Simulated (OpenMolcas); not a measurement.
# IBr (iodine monobromide): APF/def2-TZVP (core potential)

What is the vertical ionisation energy of IBr (iodine monobromide) at APF/def2-TZVP (core potential)? 

Program for the calculation: OpenMolcas 26.06.

**The experiment to reproduce.**

From NIST CCCBDB, for the gas: dipole moment 0.74 D.

The runs below are set against these values where they give the same quantity.

**1. The structure to begin with**

The species is IBr (2 atoms), meant as a singlet with charge 0. SMILES: `BrI`. Geometry: relaxed at PBE0-D4/def2-TZVP.

Bond lengths: Br1–I2 2.464 Å.

**2. The energy at APF/def2-TZVP (core potential)**

input.xyz

```xyz
2

Br     0.000000     0.000000    -0.002890
I      0.000000     0.000000     2.460860
```

job.inp

```
&GATEWAY
BasLib=$CurrDir
Coord=input.xyz
Basis=def2-TZVP
Group=NoSym
&SEWARD
&SCF
KSDFT=HYB_GGA_XC_APF
PrOrbitals=1 1
```

The basis set def2-TZVP is read from a file made from the Basis Set Exchange's data (not shown).

Launch:

```bash
$ export MOLCAS_MEM=1860
$ pymolcas job.inp > job.log
```

Output, shortened:

```text
--- Start Module: gateway ---
[...]
--- Stop Module: gateway /rc=_RC_ALL_IS_WELL_ ---
--- Start Module: seward ---
[...]
      Basis functions           98
--- Stop Module: seward /rc=_RC_ALL_IS_WELL_ ---
[...]
--- Start Module: scf ---
[...]
       Convergence after  11 Iterations
[...]
::    Total KS-DFT energy                           -2871.7640400169
[...]
      Total spin, S                                     0.0000000000
[...]
      Total electronic charge=   60.000000
      Total            charge=   -0.000000
[...]
      Dipole Moment (debye):
      Origin of the operator (angstrom)=    0.0000    0.0000    1.5162
                   X= -5.3903E-15               Y=  5.3221E-15               Z=  7.0845E-01           Total=  7.0845E-01
      Quadrupole Moment (debye*angstrom):
[...]
--- Stop Module: scf /rc=_RC_ALL_IS_WELL_ ---
[...]
```

Run time: 6.9 s. Hardware: 1 thread of Arm Neoverse V1, shared host; peak memory 0.55 GiB.

**3. The doublet cation, same level**

input.xyz is that of step 2.

job.inp

```
* BrI Kohn-Sham DFT

&gateway
  baslib
  $CurrDir
  coord
  input.xyz
  basis
  def2-TZVP
  group
  NoSym

&seward

&scf
  uhf
  charge
  1
  spin
  2
  ksdft
  HYB_GGA_XC_APF
  prorbitals
  1 1
```

The basis set def2-TZVP is read from a file made from the Basis Set Exchange's data (not shown).

Launch:

```bash
$ export MOLCAS_MEM=1860
$ pymolcas job.inp > job.log
```

Output, shortened:

```text
--- Start Module: gateway ---
[...]
--- Stop Module: gateway /rc=_RC_ALL_IS_WELL_ ---
--- Start Module: seward ---
[...]
      Basis functions           98
--- Stop Module: seward /rc=_RC_ALL_IS_WELL_ ---
[...]
--- Start Module: scf ---
[...]
       Convergence after  24 Iterations
[...]
::    Total KS-DFT energy                           -2871.3988660541
[...]
      Total spin, S                                     0.5018433648
[...]
      Total electronic charge=   59.000000
      Total            charge=    1.000000
[...]
      Dipole Moment (debye):
      Origin of the operator (angstrom)=    0.0000    0.0000    1.5162
                   X= -1.5662E-16               Y=  5.5130E-15               Z=  6.7346E-01           Total=  6.7346E-01
      Center of Charge (angstrom)
[...]
--- Stop Module: scf /rc=_RC_ALL_IS_WELL_ ---
[...]
```

It took 14 s on 1 thread of Arm Neoverse V1, shared host; peak memory 0.55 GiB.

**4. Summary of results**

Level: APF/def2-TZVP (core potential).

| quantity | value |
| --- | --- |
| singlet IBr: total energy | -2871.76404 Eh |
| singlet IBr: dipole moment | 0.71 D |
| singlet IBr: HOMO energy | -7.57 eV |
| singlet IBr: LUMO energy | -3.65 eV |
| singlet IBr: HOMO–LUMO gap | 3.92 eV |
| doublet cation: total energy | -2871.39887 Eh |
| doublet cation: HOMO energy (highest over α and β) | -14.10 eV |
| doublet cation: LUMO energy (lowest over α and β) | -12.31 eV |
| doublet cation: ⟨S²⟩ | 0.754 |
| vertical ionisation energy (to the doublet cation) | 9.937 eV |

What this shows: Removing an electron at fixed nuclei costs 9.94 eV (959 kJ/mol). The negative HOMO energy of the first species, 7.57 eV, lies 2.37 eV below that difference. At APF/def2-TZVP: The measured dipole moment is 0.74 D (NIST CCCBDB); the computed value is 0.03 D (4 %) too low.
